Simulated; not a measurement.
# Excited configurations of U²⁸⁺

One table from this session's results is given with a row withheld; the runs are named, their logs left out.

The numbers are computed with a radial shooting solver on a logarithmic mesh, Libxc functionals (Dirac Kohn-Sham, LDA (Slater exchange, Perdew-Wang correlation), spin-unpolarised, spherical densities, point nucleus; open shells are shared between the two j in proportion to 2j + 1), except any that are marked as measured or tabulated.

### The system

```
element       : uranium (Z = 92)
charge        : +28
electrons     : 64
configuration : [Kr] 4d10 4f14 5s2 5p2
```

Outer shells as boxes (Hund's rule):

U²⁸⁺
```
[Kr] core
4d [↑↓][↑↓][↑↓][↑↓][↑↓]
4f [↑↓][↑↓][↑↓][↑↓][↑↓][↑↓][↑↓]
5s [↑↓]
5p [↑ ][↑ ][  ]
```

The first run:

Input:

```text
Z 92
configuration [Kr] 4d10 4f14 5s2 5p2
relativity Dirac
functional lda,pw
spin unpolarised
j_filling average
nucleus point
c 137.035999084
```

Steps of the session up to this table: Ground configuration: [Kr] 4d10 4f14 5s2 5p2.

One of the session's tables, all rows but one given; the rest of the session is left out.

From the orbitals of this run (lengths in bohr):

| level | <r> | outermost maximum (interpolated) | 90 % within | nodes |
| --- | --- | --- | --- | --- |
| 4p3/2 | 0.3511 | 0.334 | 0.506 | 2 |
| 4d3/2 | 0.3461 | 0.321 | 0.511 | 1 |
| 4d5/2 | 0.3564 | 0.330 | 0.525 | 1 |
| 4f5/2 | 0.3405 | 0.279 | 0.523 | 0 |
| 4f7/2 | ? | ? | ? | ? |
| 5s1/2 | 0.6192 | 0.609 | 0.864 | 4 |
| 5p1/2 | 0.6329 | 0.621 | 0.888 | 3 |
| 5p3/2 | 0.6856 | 0.678 | 0.959 | 3 |

**Question.** Estimate the row for 4f7/2.

**Answer.** <r>: 0.3453; outermost maximum (interpolated): 0.283; 90 % within: 0.530; nodes: 0. In the column «<r>» it lies between 4f5/2 (0.3405) and 4d3/2 (0.3461).

Limits of these values: Spin polarisation and multiplet splitting are left out, so open shells lie too high by an amount that depends on their filling.

Timing: 12 timed runs behind this took 0.16 to 0.18 s of wall time each (median 0.17 s), on one thread (processor not recorded).
